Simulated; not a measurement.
**C₄H₈GeO₄: a spread of methods and bases**

Aim: run C₄H₈GeO₄ under a spread of inputs, and see what each costs and gives.

Method: the settings change from run to run; program: unnamed code, Gaussian basis.

### 1 The relaxed structure

The structure was relaxed beforehand with PBE0-D4 in a triple-zeta def2 set.

17 atoms, charge 0, spin multiplicity 1.

Atoms are counted from 1 here; the program's logs count them from 0.

Bond lengths: C1–C2 1.496 Å, C1–H10 1.087 Å, C1–H11 1.092 Å, C1–H12 1.091 Å, C2–O3 1.206 Å, C2–O4 1.335 Å, O4–Ge5 1.810 Å, Ge5–O6 1.810 Å, Ge5–H13 1.525 Å, Ge5–H14 1.525 Å, O6–C7 1.335 Å, C7–C8 1.496 Å, C7–O9 1.206 Å, C8–H15 1.092 Å, C8–H16 1.087 Å, C8–H17 1.091 Å. Angles: C2–C1–H10 110.0°, C2–C1–H11 109.2°, C2–C1–H12 109.8°, H10–C1–H11 110.2°, H10–C1–H12 110.3°, H11–C1–H12 107.2°, C1–C2–O3 125.2°, C1–C2–O4 112.6°, O3–C2–O4 122.2°, C2–O4–Ge5 115.2°, O4–Ge5–O6 112.6°, O4–Ge5–H13 110.4°, O4–Ge5–H14 103.5°, O6–Ge5–H13 103.5°, O6–Ge5–H14 110.4°, H13–Ge5–H14 116.7°, Ge5–O6–C7 115.2°, O6–C7–C8 112.6° and more.

### 2 PBEsol/cc-pVTZ

Input file in.yaml:

```yaml
crystal:
  periodic: [false, false, false]
  atoms:
    - {symbol: C, position_ang: [0.227922, -0.628515, -3.099979]}
    - {symbol: C, position_ang: [0.484688, 0.168098, -1.860260]}
    - {symbol: O, position_ang: [0.030927, 1.261660, -1.630386]}
    - {symbol: O, position_ang: [1.281617, -0.467109, -0.998430]}
    - {symbol: Ge, position_ang: [1.638720, 0.434015, 0.530020]}
    - {symbol: O, position_ang: [0.142629, 0.844641, 1.462110]}
    - {symbol: C, position_ang: [-0.604731, -0.199266, 1.826887]}
    - {symbol: C, position_ang: [-1.824499, 0.206487, 2.591703]}
    - {symbol: O, position_ang: [-0.304993, -1.333566, 1.547356]}
    - {symbol: H, position_ang: [-0.406994, -0.064914, -3.778717]}
    - {symbol: H, position_ang: [-0.251825, -1.571097, -2.829122]}
    - {symbol: H, position_ang: [1.174876, -0.875593, -3.583278]}
    - {symbol: H, position_ang: [2.246547, 1.796169, 0.214847]}
    - {symbol: H, position_ang: [2.508164, -0.537182, 1.320651]}
    - {symbol: H, position_ang: [-2.437956, 0.861563, 1.970012]}
    - {symbol: H, position_ang: [-2.390692, -0.674607, 2.882470]}
    - {symbol: H, position_ang: [-1.533600, 0.778816, 3.474419]}
basis:
  gaussian: {orbitals: cc-pVTZ}
hamiltonian: {xc: {name: PBEsol}}
```

On the command line:

```bash
dft run in.yaml --threads 4 --pin off --events-out ev --progress --plain --max-ram 66560MiB --backend cuda --devices 0, --max-vram 37GiB
```

What it wrote:

```text
Functional definition: PBEsol
  name "PBEsol"
  cite "Perdew et al., Phys. Rev. Lett. 100, 136406 (2008) doi:10.1103/PhysRevLett.100.136406"
  cite "Perdew, Burke & Ernzerhof, Phys. Rev. Lett. 77, 3865 (1996) doi:10.1103/PhysRevLett.77.3865"
  parent pbesol
  exchange = pbesol_x
  correlation = pbesol_c
2161 factors; their error is unknown
mean field evaluation 1: about -68864.3738 eV, gradient 1.1e2 eV
mean field evaluation 2: about -68817.9604 eV, gradient 1.8e2 eV
mean field evaluation 4: about -68883.4416 eV, gradient 2.3e1 eV
mean field evaluation 8: about -68884.3700 eV, gradient 1.7e-1 eV
mean field evaluation 16: about -68884.3261 eV, gradient 5.9e-4 eV
mean field -68884.32610596 eV, -2531.4522929210 hartree, gradient 4.0e-5 eV, S^2 0.000000; 0 other end points of the search recorded, 0 dependent functions left out
reference -68884.32615885 eV, -2531.4522948646 hartree; 48, 48 occupied and 347, 347 virtual orbitals, 2161 factors
Total energy: -68884.32615885 eV, -2531.4522948646 hartree
```

Run time: 13 s. Hardware: 1 × H100 (card shared with other runs) with 4 threads of AMD EPYC 7R13, shared host.

### 3 B2PLYP/6-31G*

Set apart from the defaults: charge +1, multiplicity 2, atoms shaken by 0.08 Å, high accuracy.

Input file in.yaml:

```yaml
crystal:
  periodic: [false, false, false]
  atoms:
    - {symbol: C, position_ang: [0.264273, -0.647201, -3.076241]}
    - {symbol: C, position_ang: [0.381021, 0.146734, -1.777141]}
    - {symbol: O, position_ang: [0.151470, 1.282285, -1.638447]}
    - {symbol: O, position_ang: [1.307446, -0.559191, -0.955768]}
    - {symbol: Ge, position_ang: [1.572347, 0.484847, 0.516894]}
    - {symbol: O, position_ang: [0.109316, 0.747065, 1.359244]}
    - {symbol: C, position_ang: [-0.772969, -0.187317, 1.819576]}
    - {symbol: C, position_ang: [-1.872403, 0.130569, 2.634717]}
    - {symbol: O, position_ang: [-0.338952, -1.310452, 1.600151]}
    - {symbol: H, position_ang: [-0.531086, -0.043500, -3.696810]}
    - {symbol: H, position_ang: [-0.262064, -1.578757, -2.832861]}
    - {symbol: H, position_ang: [1.196397, -0.800468, -3.590669]}
    - {symbol: H, position_ang: [2.165162, 1.822643, 0.008727]}
    - {symbol: H, position_ang: [2.434878, -0.610325, 1.265179]}
    - {symbol: H, position_ang: [-2.573998, 0.877258, 1.906465]}
    - {symbol: H, position_ang: [-2.507653, -0.564333, 2.886013]}
    - {symbol: H, position_ang: [-1.453457, 0.778527, 3.387974]}
basis:
  gaussian: {orbitals: "6-31G*"}
total_charge: 1
magnetization: {spin_polarized: true, initial_magnetization: 1}
hamiltonian: {xc: {name: B2PLYP}}
accuracy: high
output: {forces: true}
```

On the command line:

```bash
dft run in.yaml --threads 4 --pin off --events-out ev --progress --plain --max-ram 66560MiB --backend cpu
```

What it wrote, cut to the lines that bear on the results:

```text
Functional definition: B2PLYP
  name "B2PLYP"
  cite "Grimme, J. Chem. Phys. 124, 034108 (2006) doi:10.1063/1.2148954"
  cite "Becke, Phys. Rev. A 38, 3098 (1988) doi:10.1103/PhysRevA.38.3098"
  cite "Lee, Yang & Parr, Phys. Rev. B 37, 785 (1988) doi:10.1103/PhysRevB.37.785"
[...]
3898 factors; integrals over basis functions are off by at most 6.5e-8 eV
[...]
mean field -68931.88941856 eV, -2533.2002124191 hartree, gradient 8.7e-8 eV, S^2 0.759218; 4 other end points of the search recorded, 0 dependent functions left out
17 core orbitals not correlated: weight in the atoms' cores, before any rotation towards them, 1.000 or more for the frozen orbitals, at most 0.000 for the correlated occupied ones
reference -68931.88945085 eV, -2533.2002136060 hartree; 31, 30 occupied and 123, 124 virtual orbitals, 3898 factors
second order -48.36397965 eV of doubles, -0.00000000 eV of singles
[...]
Atom 7 at    -1.872403     0.130569     2.634717 Å, force    -0.480119     7.081557    -3.430470 eV/Å
Atom 8 at    -0.338952    -1.310452     1.600151 Å, force     0.044003    -2.385353    -0.601650 eV/Å
Atom 9 at    -0.531086    -0.043500    -3.696810 Å, force     1.886715    -1.141002     0.692845 eV/Å
Atom 10 at    -0.262064    -1.578757    -2.832861 Å, force     0.560889    -0.238316    -0.270460 eV/Å
Atom 11 at     1.196397    -0.800468    -3.590669 Å, force     0.408852     0.013429    -0.006970 eV/Å
Atom 12 at     2.165162     1.822643     0.008727 Å, force    -0.334840    -0.216592     0.732980 eV/Å
Atom 13 at     2.434878    -0.610325     1.265179 Å, force    -0.442567     0.933373     0.117741 eV/Å
Atom 14 at    -2.573998     0.877258     1.906465 Å, force     1.884493    -1.593712     1.865555 eV/Å
Atom 15 at    -2.507653    -0.564333     2.886013 Å, force    -3.036886    -4.413870     1.884291 eV/Å
Atom 16 at    -1.453457     0.778527     3.387974 Å, force    -0.259236     0.231080     0.805240 eV/Å
Dipole moment:    -1.001671    -0.166480     1.240651 e Å
```

It took 1.9 min on 4 threads of AMD EPYC 7R13, shared host; peak memory 1.9 GiB.

Largest force 7.883 eV/Å, ⟨S²⟩ 0.759.

### 4 wB97X/aug-pcseg-2

This run has relativity set to scalar.

Input file in.yaml:

```yaml
crystal:
  periodic: [false, false, false]
  atoms:
    - {symbol: C, position_ang: [0.227922, -0.628515, -3.099979]}
    - {symbol: C, position_ang: [0.484688, 0.168098, -1.860260]}
    - {symbol: O, position_ang: [0.030927, 1.261660, -1.630386]}
    - {symbol: O, position_ang: [1.281617, -0.467109, -0.998430]}
    - {symbol: Ge, position_ang: [1.638720, 0.434015, 0.530020]}
    - {symbol: O, position_ang: [0.142629, 0.844641, 1.462110]}
    - {symbol: C, position_ang: [-0.604731, -0.199266, 1.826887]}
    - {symbol: C, position_ang: [-1.824499, 0.206487, 2.591703]}
    - {symbol: O, position_ang: [-0.304993, -1.333566, 1.547356]}
    - {symbol: H, position_ang: [-0.406994, -0.064914, -3.778717]}
    - {symbol: H, position_ang: [-0.251825, -1.571097, -2.829122]}
    - {symbol: H, position_ang: [1.174876, -0.875593, -3.583278]}
    - {symbol: H, position_ang: [2.246547, 1.796169, 0.214847]}
    - {symbol: H, position_ang: [2.508164, -0.537182, 1.320651]}
    - {symbol: H, position_ang: [-2.437956, 0.861563, 1.970012]}
    - {symbol: H, position_ang: [-2.390692, -0.674607, 2.882470]}
    - {symbol: H, position_ang: [-1.533600, 0.778816, 3.474419]}
basis:
  gaussian: {orbitals: aug-pcseg-2}
hamiltonian: {xc: {name: wB97X}, pseudopotentials: {relativity: scalar}}
output: {forces: true}
```

On the command line:

```bash
dft run in.yaml --threads 4 --pin off --events-out ev --progress --plain --max-ram 66560MiB --backend cuda --devices 0, --max-vram 37GiB
```

What it wrote, cut to the lines that bear on the results:

```text
Functional definition: wB97X
  name "wB97X"
  cite "Chai & Head-Gordon, J. Chem. Phys. 128, 084106 (2008) doi:10.1063/1.2834918"
  cite "Becke, J. Chem. Phys. 107, 8554 (1997) doi:10.1063/1.475007"
[...]
  # The coefficients of nought are those of the uniform gas.
[...]
      + exact_x_lr(omega)
[...]
      + integral(e_c_pw_opposite_spin*poly(b97_u_opposite, 1, cos1, cos2, cos3, cos4))
2540 factors; their error is unknown
1070 factors; integrals over basis functions are off by at most 2.5e-5 eV
[...]
mean field -69467.40245375 eV, -2552.8799534786 hartree, gradient 7.9e-5 eV, S^2 0.000000; 0 other end points of the search recorded, 0 dependent functions left out
[...]
reference -69467.40238414 eV, -2552.8799509206 hartree; 48, 48 occupied and 563, 563 virtual orbitals, 2540 factors
Total energy: -69467.40238414 eV, -2552.8799509206 hartree
Relativity: scalar
[...]
Atom 7 at    -1.824499     0.206487     2.591703 Å, force    -0.154939     0.063541     0.102327 eV/Å
Atom 8 at    -0.304993    -1.333566     1.547356 Å, force     0.016132    -0.000966    -0.003031 eV/Å
Atom 9 at    -0.406994    -0.064914    -3.778717 Å, force     0.042745    -0.037352     0.043022 eV/Å
Atom 10 at    -0.251825    -1.571097    -2.829122 Å, force     0.034777     0.086361    -0.014971 eV/Å
Atom 11 at     1.174876    -0.875593    -3.583278 Å, force    -0.075963     0.031949     0.041932 eV/Å
Atom 12 at     2.246547     1.796169     0.214847 Å, force    -0.142369    -0.288302     0.047711 eV/Å
Atom 13 at     2.508164    -0.537182     1.320651 Å, force    -0.203981     0.196608    -0.159270 eV/Å
Atom 14 at    -2.437956     0.861563     1.970012 Å, force     0.055219    -0.062805     0.043668 eV/Å
Atom 15 at    -2.390692    -0.674607     2.882470 Å, force     0.036934     0.058368    -0.017235 eV/Å
Atom 16 at    -1.533600     0.778816     3.474419 Å, force    -0.016270    -0.056001    -0.071596 eV/Å
Dipole moment:     0.155947     0.041254     0.050293 e Å
```

Run time: 17 s. Hardware: 1 × H100 (card shared with other runs) with 4 threads of AMD EPYC 7R13, shared host; peak host memory 1.5 GiB.

Largest force 0.343 eV/Å, dipole 0.81 D.

### 5 wB97X/def2-TZVPD

Set apart from the defaults: a grid of angular degree 47, a point charge of -1.00 e beside it.

in.yaml: that of step 4 with these lines changed.

```diff
@@ -21,4 +21,3 @@
 basis:
-  gaussian: {orbitals: aug-pcseg-2}
-hamiltonian: {xc: {name: wB97X}, pseudopotentials: {relativity: scalar}}
-output: {forces: true}
+  gaussian: {orbitals: def2-TZVPD, final_grid: {core_spheres: 20, valence_spheres: 16, degree: 47}, point_charges: [{charge: -1.00, position_ang: [5.188, 0.677, -0.683]}]}
+hamiltonian: {xc: {name: wB97X}}
```

Launched as before.

What it wrote, cut to the lines that bear on the results:

```text
Functional definition: wB97X
  name "wB97X"
  cite "Chai & Head-Gordon, J. Chem. Phys. 128, 084106 (2008) doi:10.1063/1.2834918"
  cite "Becke, J. Chem. Phys. 107, 8554 (1997) doi:10.1063/1.475007"
[...]
  # The coefficients of nought are those of the uniform gas.
[...]
      + exact_x_lr(omega)
[...]
      + integral(e_c_pw_opposite_spin*poly(b97_u_opposite, 1, cos1, cos2, cos3, cos4))
2254 factors; their error is unknown
749 factors; integrals over basis functions are off by at most 1.5e-5 eV
[...]
mean field -68990.86628360 eV, -2535.3675722336 hartree, gradient 1.8e-5 eV, S^2 0.000000; 0 other end points of the search recorded, 0 dependent functions left out
reference -68990.86622336 eV, -2535.3675700196 hartree; 48, 48 occupied and 386, 386 virtual orbitals, 2254 factors
Total energy: -68990.86622336 eV, -2535.3675700196 hartree
```

It took 10 s on 1 × H100 (card shared with other runs) with 4 threads of AMD EPYC 7R13, shared host.

### 6 PBE0-DH/6-31G*

Options: finite nuclei.

in.yaml: that of step 5 with these lines changed.

```diff
@@ -21,3 +21,4 @@
 basis:
-  gaussian: {orbitals: def2-TZVPD, final_grid: {core_spheres: 20, valence_spheres: 16, degree: 47}, point_charges: [{charge: -1.00, position_ang: [5.188, 0.677, -0.683]}]}
-hamiltonian: {xc: {name: wB97X}}
+  gaussian: {orbitals: "6-31G*", nuclear_model: gaussian}
+hamiltonian: {xc: {name: PBE0-DH}}
+output: {forces: true}
```

On the command line:

```bash
dft run in.yaml --threads 4 --pin off --events-out ev --progress --plain --max-ram 66560MiB --backend cpu
```

What it wrote, cut to the lines that bear on the results:

```text
Functional definition: PBE0-DH
  name "PBE0-DH"
  cite "Brémond & Adamo, J. Chem. Phys. 135, 024106 (2011) doi:10.1063/1.3604569"
  cite "Perdew, Burke & Ernzerhof, Phys. Rev. Lett. 77, 3865 (1996) doi:10.1103/PhysRevLett.77.3865"
[...]
1646 factors; integrals over basis functions are off by at most 8.9e-4 eV
[...]
mean field -68947.66930863 eV, -2533.7801126832 hartree, gradient 6.4e-6 eV, S^2 0.000000; 0 other end points of the search recorded, 0 dependent functions left out
17 core orbitals not correlated: weight in the atoms' cores, before any rotation towards them, 1.000 or more for the frozen orbitals, at most 0.000 for the correlated occupied ones
reference -68947.66932857 eV, -2533.7801134162 hartree; 31, 31 occupied and 123, 123 virtual orbitals, 1646 factors
second order -49.85112046 eV of doubles, -0.00000000 eV of singles
[...]
Atom 7 at    -1.824499     0.206487     2.591703 Å, force    -0.030027     0.089074     0.024425 eV/Å
Atom 8 at    -0.304993    -1.333566     1.547356 Å, force     0.057779    -0.195217    -0.059677 eV/Å
Atom 9 at    -0.406994    -0.064914    -3.778717 Å, force     0.024374    -0.014365     0.030652 eV/Å
Atom 10 at    -0.251825    -1.571097    -2.829122 Å, force     0.013851     0.046117    -0.022845 eV/Å
Atom 11 at     1.174876    -0.875593    -3.583278 Å, force    -0.049048     0.015509     0.010715 eV/Å
Atom 12 at     2.246547     1.796169     0.214847 Å, force     0.004099    -0.027509     0.019742 eV/Å
Atom 13 at     2.508164    -0.537182     1.320651 Å, force     0.001417     0.028950    -0.018059 eV/Å
Atom 14 at    -2.437956     0.861563     1.970012 Å, force     0.018110    -0.037905     0.032836 eV/Å
Atom 15 at    -2.390692    -0.674607     2.882470 Å, force     0.027530     0.028042    -0.013886 eV/Å
Atom 16 at    -1.533600     0.778816     3.474419 Å, force    -0.021895    -0.033940    -0.033426 eV/Å
Dipole moment:     0.149508     0.039545     0.048246 e Å
```

Wall time 17 s (4 threads of AMD EPYC 7R13, shared host).

Largest force 0.212 eV/Å, dipole 0.78 D.

[end of part 1 of 2]
